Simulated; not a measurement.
# InI2Br: guest atoms put in

This session takes InI2Br and sets out to relax the crystal, test it as a host for K and test it as a host for Ca.

Program: an electronic-structure code. Level of theory: DFT r2SCAN, scalar-relativistic, plane waves, PAW. These are calculated values, not measurements.

### Step 1. Starting point

It takes space group P1 (No. 1, triclinic). The conventional cell has a = 7.134 Å, b = 7.237 Å, c = 8.155 Å, α = 90.50°, β = 115.36°, γ = 119.42°. In (site symmetry 1) is surrounded by 2 Br at 2.73 to 2.75 Å and 4 I at 2.91 to 2.93 Å. In (site symmetry 1) has 2 Br at 2.74 Å and 4 I at 2.91 to 2.93 Å as nearest neighbours. I (site symmetry 1) has 2 In at 2.92 to 2.93 Å as nearest neighbours. Around I (site symmetry 1) lie 2 In at 2.91 to 2.92 Å. I (site symmetry 1) is surrounded by 2 In at 2.91 to 2.93 Å. I (site symmetry 1) has 2 In at 2.93 Å as nearest neighbours. Br (site symmetry 1) is surrounded by 2 In at 2.74 to 2.75 Å. Br (site symmetry 1) is surrounded by 2 In at 2.73 to 2.74 Å.

As a file:

```
CELL_PARAMETERS angstrom
7.13413 0.00000 0.00000
-3.55476 6.30355 0.00000
-3.49268 -2.05163 7.07735
ATOMIC_POSITIONS crystal
In 0.58565 0.29324 0.87270
In 0.24903 0.62171 0.87180
I 0.43645 0.03691 0.11884
I 0.09775 0.21915 0.63262
I 0.75562 0.53913 0.63174
I 0.42522 0.88033 0.63686
Br 0.68797 0.65564 0.09231
Br 0.06129 0.40339 0.09165
```

The structure comes from the Materials Project (structure only).

### Step 2. Probe: one point at the start

File input.yaml:

```yaml
crystal:
  lattice:
    - [7.1341335628, 0.0, 0.0]
    - [-3.5547622807, 6.3035494445, 0.0]
    - [-3.4926809318, -2.0516266757, 7.0773487041]
  atoms:
    - { symbol: In, position: [0.58564719, 0.29324449, 0.87269537] }
    - { symbol: In, position: [0.24903492, 0.62171183, 0.8717986] }
    - { symbol: I, position: [0.43645308, 0.0369064, 0.1188365] }
    - { symbol: I, position: [0.09775289, 0.21914524, 0.63262261] }
    - { symbol: I, position: [0.75562463, 0.53913053, 0.6317351] }
    - { symbol: I, position: [0.42522287, 0.88032745, 0.63685793] }
    - { symbol: Br, position: [0.68797337, 0.65564476, 0.09230879] }
    - { symbol: Br, position: [0.06129205, 0.4033903, 0.0916451] }
basis:
  ecutwfc: 500
kpoints:
  mp_grid: { grid: [4, 4, 4] }
hamiltonian:
  xc: r2scan
scf:
  occupations: { method: gaussian, width: 0.1 }
output:
  forces: true
  stress: true
  eigenvalues: true
```

Launch:

```console
$ dft run input.yaml --threads 2 --pin off --max-ram 5120MiB --backend cpu --events-out ev --progress --plain --runs-dir out
```

Standard output:

```text
Warning: RAYON_NUM_THREADS=2 ignored (pool sized by the plan → 2); use --threads N
Engine: dft, x86_64-unknown-linux-gnu
Pseudopotentials: kind: paw
Pseudopotential: In, paw, valence charge 13, recommended cutoff 500 eV (meta_gga), In.paw
Pseudopotential: I, paw, valence charge 17, recommended cutoff 500 eV (meta_gga), I.paw
Pseudopotential: Br, paw, valence charge 7, recommended cutoff 500 eV (meta_gga), Br.paw
Functional definition: r2SCAN
  parameter k0 = 0.174
  parameter k1 = 0.065
  parameter a1 = 4.9479
  exchange = r2scan_x(k0 = k0, k1 = k1, a1 = a1)
  correlation = r2scan_c
Crystal: 8 atoms, lattice volume = 318.271 Å³
Basis set: ecut = 500 eV, 8031 PW (Γ), exchange–correlation on 216×216×240 points (64 copies of the dense FFT grid, shifted against one another)
Bands: 65, of which v1, the nominal top of the filled ones, is band 54 counted from 1 (53 counted from 0)
Symmetry: 1 space group operations
Space group: P1 (ITA 1), of the structure as read, at distance tolerance 6.8e-5 Å
k-points: 36 of 64 (time reversal used)
Non-local potential: In, projectors of the file, l = 0: 2, l = 1: 2, l = 2: 2, l = 3: 2
Non-local potential: I, projectors of the file, l = 0: 2, l = 1: 2, l = 2: 2, l = 3: 2
Non-local potential: Br, projectors of the file, l = 0: 2, l = 1: 2, l = 2: 2
PAW form: soft (Blöchl's): semilocal exchange-correlation on the pseudo side does not see the compensation charge
PAW frozen core: In, regenerated for the run's functional (the file was generated under x = pbe(κ = 0.804, μ = 0.2195149727645171), c = pbe(β = 0.06672455060314922))
PAW frozen core: I, regenerated for the run's functional (the file was generated under x = pbe(κ = 0.804, μ = 0.2195149727645171), c = pbe(β = 0.06672455060314922))
PAW frozen core: Br, regenerated for the run's functional (the file was generated under x = pbe(κ = 0.804, μ = 0.2195149727645171), c = pbe(β = 0.06672455060314922))
PAW one-centre angular grid: In, 590 points (default); XC on 289 of its mesh's 2783 points in the sphere
PAW one-centre angular grid: I, 590 points (default); XC on 160 Gauss nodes
PAW one-centre angular grid: Br, 302 points (default); XC on 160 Gauss nodes
Initial density: superposition of atomic densities (neutral atoms: chi_scale 0, normalization atom), corrected by the library's trained network
Initial wavefunctions: pseudopotential atomic-orbital guess
Functional: x = r2scan, c = r2scan; τ floored in thin density (d = 2e-4 eV/Å³)
SCF iter   1: F=—  HF=-46927.476029 eV  |F-HF|=—  |Δ(HF+E_count)|=         —  Δρ=4.50e-3  dr2=6.83e-2  dr2_τ=1.58e-2  ethr=1.77e-3  ⟨swp⟩=7.8  Hψ=10372  notcnv=0  defer=101
preconditioner: auto → Resta (q_TF=auto, 2.279 Å⁻¹)  ε∞=2.6  [insulator: Δε(μ)=2.204 eV  Ē_g=13.397 eV  σ=0.100 eV  W_gap=1.00  n_scr=58 (ndim 8)  ℏωp=17.2 eV  f_vac=0.170  D(μ)=0.00/eV (n_scr^D=0)  ε∞_Penn≈2.6]
SCF iter   2: F=—  HF=-46927.496858 eV  |F-HF|=—  |Δ(HF+E_count)|=   2.08e-2  Δρ=2.16e-3  dr2=1.25e-2  dr2_τ=3.40e-4  ethr=6.32e-5  ⟨swp⟩=2.3  Hψ=3786  notcnv=0  defer=140
SCF iter   3: F=—  HF=-46927.497237 eV  |F-HF|=—  |Δ(HF+E_count)|=   3.80e-4  Δρ=4.86e-4  dr2=1.24e-3  dr2_τ=3.59e-5  ethr=1.16e-5  ⟨swp⟩=2.4  Hψ=4184  notcnv=0  defer=68
automatic band count: iteration 3 solves 63 bands in place of 65: the levels show a gap, and the empty bands left out lie too high to hold charge; the band table lists the bands solved (type scf.n_extra_bands for more)
SCF iter   4: F=—  HF=-46927.497060 eV  |F-HF|=—  |Δ(HF+E_count)|=   1.77e-4  Δρ=1.82e-4  dr2=7.55e-5  dr2_τ=3.18e-6  ethr=1.15e-6  ⟨swp⟩=3.0  Hψ=4331  notcnv=0  defer=68
SCF iter   5: F=—  HF=-46927.497160 eV  |F-HF|=—  |Δ(HF+E_count)|=   1.00e-4  Δρ=3.62e-5  dr2=3.90e-6  dr2_τ=2.42e-7  ethr=6.99e-8  ⟨swp⟩=2.0  Hψ=3280  notcnv=0  defer=68
SCF iter   6: F=—  HF=-46927.497162 eV  |F-HF|=—  |Δ(HF+E_count)|=   1.52e-6  Δρ=9.87e-6  dr2=4.51e-7  dr2_τ=1.20e-8  ethr=3.61e-9  ⟨swp⟩=2.0  Hψ=4002  notcnv=0  defer=68
SCF iter   7: F=-46927.497162 eV  HF=-46927.497162 eV  |F-HF|=3.53e-8  |Δ(HF+E_count)|=   2.09e-7  Δρ=2.59e-6  dr2=3.35e-8  dr2_τ=7.50e-10  ethr=9.26e-11  ⟨swp⟩=14.3  Hψ=10820  notcnv=0
SCF 1 converged in 7 iterations: F = -46927.497162 eV  dr2 = 3.35e-8
SCF converged after 7 iterations
Free energy (F): -46927.497162 eV
Harris-Foulkes:  -46927.497162 eV  (|F-HF|=3.53e-8)
Internal energy: -46927.497162 eV  (E = F + TS)
E sigma→0 (E₀):  -46927.497162 eV
Fermi energy:    4.359474 eV
--- Per-component energies (eV) ---
  E_band       = -1942.410917
  E_kinetic    = 1505.566521
  E_local      = -13315.663780  (includes V_loc(G=0)·N_el)
  E_nonlocal   = 516.229397
  E_hartree    = 6325.849634
  E_xc         = -1381.376905
  E_vxc        = -992.943350  (∫ρ·V_xc dr)
  E_paw        = -32270.202155  (= ΣΔE_a)
  E_vpaw       = -2365.676651  (= ΣTr[D̂ρ^β])
  E_aug_tail   = -0.000094  (compensation charges beyond the density's cutoff)
  E_vtau       = 58.374764  (kinetic-family band-sum trace: ∫τ·v_τ [+ j·A + Jᵃ·Aᵃ] dr)
  E_ewald      = -8309.806696
  E_core_change = 1.906916  (= ΣΔE_core)
  E_smearing   = -0.000000  (= −TS)
  E_closure    = 0.000000  (closes the sum)
  Σ components = -46927.497162   (vs F -46927.497162, Δ=0.00e0)
--- Forces (eV/Å), atoms counted from 1 ---
  atom   1  In    -0.01058944    -0.00659963    -0.00940246
  atom   2  In     0.00185814     0.00981864    -0.00139953
  atom   3  I      0.00165471     0.00183812     0.00214122
  atom   4  I      0.01237285     0.00172034     0.01185588
  atom   5  I      0.00628968    -0.00194385     0.01301703
  atom   6  I      0.00434921     0.00987491    -0.00488703
  atom   7  Br    -0.01958570    -0.00826691    -0.01436744
  atom   8  Br     0.00366292    -0.00643989     0.00306329
  max |Σ_I F_I| component: 2.10e-5 eV/Å
--- Stress (GPa, compression-positive) ---
       -0.038951      -0.011095      -0.000020
       -0.011095      -0.050107      -0.006115
       -0.000020      -0.006115      -0.079327
  P = ⅓ Tr σ = -0.0561 GPa (-0.561 kbar)
--- Band table (eV; the first three rows and the last of 36) ---
  k-point 0: bands = ["-41.4949", "-41.4921", "-41.4667", "-41.4623", "-41.4564", "-41.4521", "-41.4388", "-41.4360", "-41.3891", "-41.3570", "-41.3565", "-41.3487", "-41.3347", "-41.3345", "-41.3339", "-41.3267", "-41.3086", "-41.3027", "-41.3011", "-41.2803", "-11.7594", "-11.6197", "-11.3312", "-11.3279", "-11.1786", "-11.1722", "-11.1698", "-11.1627", "-11.1595", "-11.1536", "-10.9707", "-10.4097", "-8.9556", "-8.3743", "-8.1334", "-8.0753", "-2.2370", "-1.4964", "0.0700", "0.1596", "0.2099", "0.6879", "0.7049", "1.5061", "1.6282", "2.0997", "2.2193", "2.3578", "2.4355", "2.5980", "2.7048", "2.9153", "3.1651", "3.2514", "5.5281", "5.7813", "8.3619", "8.9831", "9.1067", "9.5291", "9.6447", "10.1476", "10.5445"]
  k-point 1: bands = ["-41.4949", "-41.4921", "-41.4667", "-41.4623", "-41.4564", "-41.4521", "-41.4388", "-41.4360", "-41.3891", "-41.3570", "-41.3565", "-41.3486", "-41.3347", "-41.3345", "-41.3339", "-41.3267", "-41.3086", "-41.3027", "-41.3011", "-41.2803", "-11.7590", "-11.6188", "-11.3312", "-11.3279", "-11.1786", "-11.1722", "-11.1698", "-11.1627", "-11.1594", "-11.1536", "-10.9672", "-10.4107", "-8.9496", "-8.3986", "-8.1331", "-8.0767", "-2.2478", "-1.3574", "0.1017", "0.1941", "0.2562", "0.7629", "0.7867", "1.4164", "1.7068", "1.9060", "2.1614", "2.2763", "2.3254", "2.5189", "2.6041", "2.7702", "3.1671", "3.2555", "5.6232", "5.8579", "8.3578", "8.9193", "9.2148", "9.8392", "9.9968", "10.3592", "10.7705"]
  k-point 2: bands = ["-41.4949", "-41.4921", "-41.4667", "-41.4623", "-41.4564", "-41.4521", "-41.4388", "-41.4360", "-41.3891", "-41.3570", "-41.3565", "-41.3487", "-41.3347", "-41.3345", "-41.3339", "-41.3267", "-41.3086", "-41.3027", "-41.3011", "-41.2803", "-11.7587", "-11.6179", "-11.3312", "-11.3278", "-11.1786", "-11.1722", "-11.1698", "-11.1627", "-11.1594", "-11.1536", "-10.9637", "-10.4116", "-8.9430", "-8.4236", "-8.1328", "-8.0779", "-2.2584", "-1.2012", "0.1442", "0.2416", "0.3334", "0.7965", "0.8044", "1.3766", "1.6898", "1.9323", "2.0612", "2.0935", "2.2395", "2.3775", "2.5494", "2.6586", "3.1697", "3.2579", "5.5327", "6.0717", "8.3698", "9.1721", "9.3890", "9.9625", "10.0902", "10.4204", "11.0093"]
  k-point 35: bands = ["-41.4949", "-41.4921", "-41.4667", "-41.4623", "-41.4564", "-41.4521", "-41.4388", "-41.4360", "-41.3891", "-41.3570", "-41.3565", "-41.3487", "-41.3347", "-41.3345", "-41.3339", "-41.3267", "-41.3086", "-41.3027", "-41.3011", "-41.2803", "-11.7211", "-11.7108", "-11.3252", "-11.2776", "-11.1854", "-11.1826", "-11.1731", "-11.1589", "-11.1521", "-11.1516", "-10.6960", "-10.6922", "-8.7162", "-8.5025", "-8.3196", "-8.1024", "-1.9152", "-1.4768", "0.0258", "0.4694", "0.5593", "0.6862", "1.0503", "1.5435", "1.6087", "1.7331", "2.0249", "2.0836", "2.3687", "2.4877", "2.5380", "2.7352", "2.8074", "3.0417", "5.5821", "6.0054", "8.7113", "9.0233", "9.4744", "9.6682", "10.0528", "10.3123", "10.3937"]
```

Wall time 36 s (2 threads of Intel Xeon 6975P-C (Granite Rapids), shared host); peak memory 1.5 GiB.

Read-out: pressure -0.1 GPa, largest force 0.03 eV/Å, gap on this mesh 2.20 eV.

### Step 3. Relaxing cell and atoms

input.yaml, as its differences from that of step 2:

```diff
@@ -21,3 +21,3 @@
 scf:
-  occupations: { method: gaussian, width: 0.1 }
+  occupations: { method: gaussian, width: 0.02 }
 output:
@@ -26 +26,10 @@
   eigenvalues: true
+  write_density: true
+  write_potential: true
+  elf: true
+  volumetric_format: npy
+relax:
+  adjacent_minimum: "off"
+  f_tol: 0.02
+  max_steps: 70
+  cell: { stress_tol: 0.1 }
```

Launch:

```console
$ dft run input.yaml --threads 2 --pin off --max-ram 5120MiB --backend cpu --events-out ev --progress --plain --runs-dir out
```

Standard output, cut to the lines that bear on the results:

```text
Warning: RAYON_NUM_THREADS=2 ignored (pool sized by the plan → 2); use --threads N
[...]
[... 5 set-up lines as earlier in the session ...]
[...]
Crystal: 8 atoms, lattice volume = 318.271 Å³
Basis set: ecut = 500 eV, 8031 PW (Γ), exchange–correlation on 216×216×240 points (64 copies of the dense FFT grid, shifted against one another)
Bands: 65, of which v1, the nominal top of the filled ones, is band 54 counted from 1 (53 counted from 0)
[... 2 set-up lines as earlier in the session ...]
k-points: 36 of 64 (time reversal used)
[...]
--- Band table (eV; the first three rows and the last of 36) ---
[...]
--- Relaxed structure (1 steps of the walk, 1 accepted, 1 SCFs on fresh bases) ---
  F+E_penalty+E_count = -46927.49716203 eV   max|allowed force component| = 1.960e-2 eV/Å   (the final SCF, on the basis selected at the relaxed cell)
  cell:  # Å, volume = 318.2709 Å³
    - [7.1341335628, 0.0, 0.0]
    - [-3.5547622807, 6.3035494445, 0.0]
    - [-3.4926809318, -2.0516266757, 7.0773487041]
  atoms:
    - { symbol: In, position: [0.58564719, 0.29324449, 0.87269537] }
    - { symbol: In, position: [0.24903491999999994, 0.62171183, 0.8717985999999999] }
    - { symbol: I, position: [0.43645307999999994, 0.0369064, 0.11883649999999998] }
    - { symbol: I, position: [0.09775288999999998, 0.21914524000000002, 0.63262261] }
    - { symbol: I, position: [0.7556246299999999, 0.53913053, 0.6317350999999999] }
    - { symbol: I, position: [0.42522287, 0.8803274500000001, 0.63685793] }
    - { symbol: Br, position: [0.6879733699999999, 0.65564476, 0.09230879] }
    - { symbol: Br, position: [0.061292050000000015, 0.4033903, 0.0916451] }
```

It took 86 s on 2 threads of Intel Xeon 6975P-C (Granite Rapids), shared host; peak memory 1.6 GiB.

The steps of the relaxation:

```csv
step,E - E(step 1) (eV/cell),largest force component (eV/Å),pressure (GPa),volume (Å³)
1,0.0000,0.0196,-0.06,318.27
2,0.0000,0.0196,-0.06,318.27
```

Step 1 is the start. Step 2 repeats the geometry before it on a plane-wave basis chosen anew for that cell, so its energy need not be comparable with the rows above.

|  | before | after | change |
| --- | --- | --- | --- |
| a (Å) | 7.134 | 7.134 | 0.0 % |
| b (Å) | 7.237 | 7.237 | 0.0 % |
| c (Å) | 8.155 | 8.155 | 0.0 % |
| volume (Å³/atom) | 39.78 | 39.78 | 0.0 % |
| shortest distance (Å) | 2.732 | 2.732 | 0.0 % |
| space group (0.01 Å) | P1 | P1 | same |

Density in a lattice plane of the grid's cell (edges 7.13 and 7.24 Å, at 0.632 of the third edge), which holds I.

Ten even steps from '0' (0.02 e/Å³) to '9' (17.79 e/Å³):
```
000000000134300000000000
000000001598300000000000
000000002795100000000000
000000001331000000000000
000000000000000000000000
000000000000000000000000
000000000000000000011000
000000000000000001453000
000000000000000016983000
000000000000000027840000
000000000000000012200000
000000000000000000000000
000000000000000000000000
001321000000000000000000
037851000000000000000000
169720000000000000000000
144200000000000000000000
000000000000000000000000
000000000000000000000000
000000000000000000000000
```
Columns run along the first of these edges and rows up along the second, over one cell in 24 and 20 even steps from the bottom left corner. Atoms in the plane (fractional): I at (0.10, 0.22), I at (0.76, 0.54), I at (0.43, 0.88).

ELF in the same plane.

Values, 12 rows by 12 columns:
```
0.08 0.03 0.11 0.75 0.60 0.16 0.32 0.74 0.65 0.02 0.05 0.10
0.07 0.02 0.49 0.71 0.39 0.16 0.62 0.81 0.14 0.03 0.14 0.17
0.39 0.04 0.54 0.70 0.59 0.64 0.76 0.22 0.11 0.74 0.80 0.74
0.52 0.07 0.37 0.65 0.65 0.58 0.14 0.13 0.79 0.70 0.63 0.66
0.47 0.08 0.11 0.12 0.08 0.03 0.06 0.72 0.64 0.24 0.32 0.65
0.17 0.11 0.23 0.27 0.17 0.03 0.29 0.67 0.40 0.24 0.54 0.73
0.14 0.61 0.73 0.75 0.60 0.05 0.39 0.67 0.58 0.61 0.74 0.26
0.66 0.61 0.54 0.66 0.66 0.08 0.34 0.70 0.74 0.70 0.22 0.11
0.60 0.22 0.25 0.65 0.52 0.08 0.13 0.20 0.18 0.07 0.05 0.65
0.48 0.20 0.56 0.69 0.15 0.10 0.15 0.13 0.06 0.02 0.36 0.74
0.68 0.65 0.68 0.16 0.16 0.61 0.68 0.67 0.49 0.03 0.52 0.79
0.78 0.62 0.08 0.18 0.74 0.63 0.58 0.69 0.69 0.03 0.40 0.79
```
Columns run along the first of these edges and rows up along the second, over one cell in 12 and 12 even steps from the bottom left corner. Atoms in the plane (fractional): I at (0.10, 0.22), I at (0.76, 0.54), I at (0.43, 0.88).

Both are smooth fields of the valence electrons: close to the nuclei they are not physical.

Outside the cores ELF peaks at 0.92 beside Br, off the lines to its neighbours, 0.9 Å from Br; 0.91 in the shell around Br, 0.9 Å from Br; 0.85 beside I, off the lines to its neighbours, 1.4 Å from I.

### Step 4. Case: 1 K put on empty site 1 in one host cell

The empty site lies 2.98 Å from the nearest host atom; the cell of 1 host cell is widened for the start only if the site is tight.

The cell holds 2 In, 4 I, 2 Br, 1 K: a = 7.134 Å, b = 7.237 Å, c = 8.956 Å, α = 90.46°, β = 112.95°, γ = 119.42°.

### Step 5. Probe: one point at the start

File input.yaml:

```yaml
crystal:
  lattice:
    - [7.1341335628, 0.0, 0.0]
    - [-3.5547622807, 6.3035494445, 0.0]
    - [-3.4926809318, -2.0516266757, 7.9879666476]
  atoms:
    - { symbol: In, position: [0.5951057208, 0.2979679184, 0.8872079344] }
    - { symbol: In, position: [0.2585600794, 0.6264685315, 0.886413395] }
    - { symbol: I, position: [0.4276237179, 0.0324971677, 0.1052892918] }
    - { symbol: I, position: [0.1250484436, 0.2327761722, 0.6745031609] }
    - { symbol: I, position: [0.7829861242, 0.5527943918, 0.6737168259] }
    - { symbol: I, position: [0.4522037461, 0.8938012377, 0.6782556598] }
    - { symbol: Br, position: [0.6811149743, 0.6522197946, 0.0817857064] }
    - { symbol: Br, position: [0.0544829654, 0.3999899597, 0.0811976762] }
    - { symbol: K, position: [0.1706204594, 0.1019744564, 0.3060664466] }
basis:
  ecutwfc: 500
kpoints:
  mp_grid: { grid: [4, 4, 2] }
hamiltonian:
  xc: r2scan
scf:
  occupations: { method: gaussian, width: 0.1 }
output:
  forces: true
  stress: true
  eigenvalues: true
```

Launch:

```console
$ dft run input.yaml --threads 2 --pin off --max-ram 5120MiB --backend cpu --events-out ev --progress --plain --runs-dir out
```

Standard output, cut to the lines that bear on the results:

```text
Warning: RAYON_NUM_THREADS=2 ignored (pool sized by the plan → 2); use --threads N
[...]
[... 4 set-up lines as earlier in the session ...]
Pseudopotential: K, paw, valence charge 9, recommended cutoff 500 eV (meta_gga), K.paw
[... 1 set-up line as earlier in the session ...]
[...]
Crystal: 9 atoms, lattice volume = 359.222 Å³
Basis set: ecut = 500 eV, 9101 PW (Γ), exchange–correlation on 216×216×288 points (64 copies of the dense FFT grid, shifted against one another)
Bands: 71, of which v1, the nominal top of the filled ones, is band 59 counted from 1 (58 counted from 0)
[... 1 set-up line as earlier in the session ...]
[...]
SCF converged after 11 iterations
Free energy (F): -48471.688412 eV
[...]
E sigma→0 (E₀):  -48471.665802 eV
Entropy (-TS):   -0.045220 eV (-5.024 meV/atom)
Fermi energy:    5.500707 eV
[...]
--- Forces (eV/Å), atoms counted from 1 ---
  atom   1  In     0.02637750    -0.05128869    -0.31932646
  atom   2  In    -0.00880395     0.09107422    -0.32986879
  atom   3  I      0.07170366     0.07378884     0.53696912
  atom   4  I     -0.19352281    -0.35370137    -0.39551461
  atom   5  I     -0.24550777     0.21069287    -0.40752692
  atom   6  I      0.37053449     0.10281512    -0.49937746
  atom   7  Br     0.14462539     0.08967938     0.47819141
  atom   8  Br     0.07523402    -0.14202765     0.48776372
[...]
--- Stress (GPa, compression-positive) ---
        2.698857      -0.043212      -0.296685
       -0.043212       2.153826       0.004437
       -0.296686       0.004437       2.152909
  P = ⅓ Tr σ = 2.3352 GPa (23.352 kbar)
--- Band table (eV; the first three rows and the last of 20) ---
[...]
```

It took 31 s on 2 threads of Intel Xeon 6975P-C (Granite Rapids), shared host; peak memory 1.6 GiB.

### Step 6. Case: 1 K put on empty site 2 in one host cell

The empty site lies 2.94 Å from the nearest host atom; the cell of 1 host cell is widened for the start only if the site is tight.

The cell holds 2 In, 4 I, 2 Br, 1 K: a = 7.134 Å, b = 7.237 Å, c = 8.866 Å, α = 90.46°, β = 113.20°, γ = 119.42°.

[end of part 1 of 2]
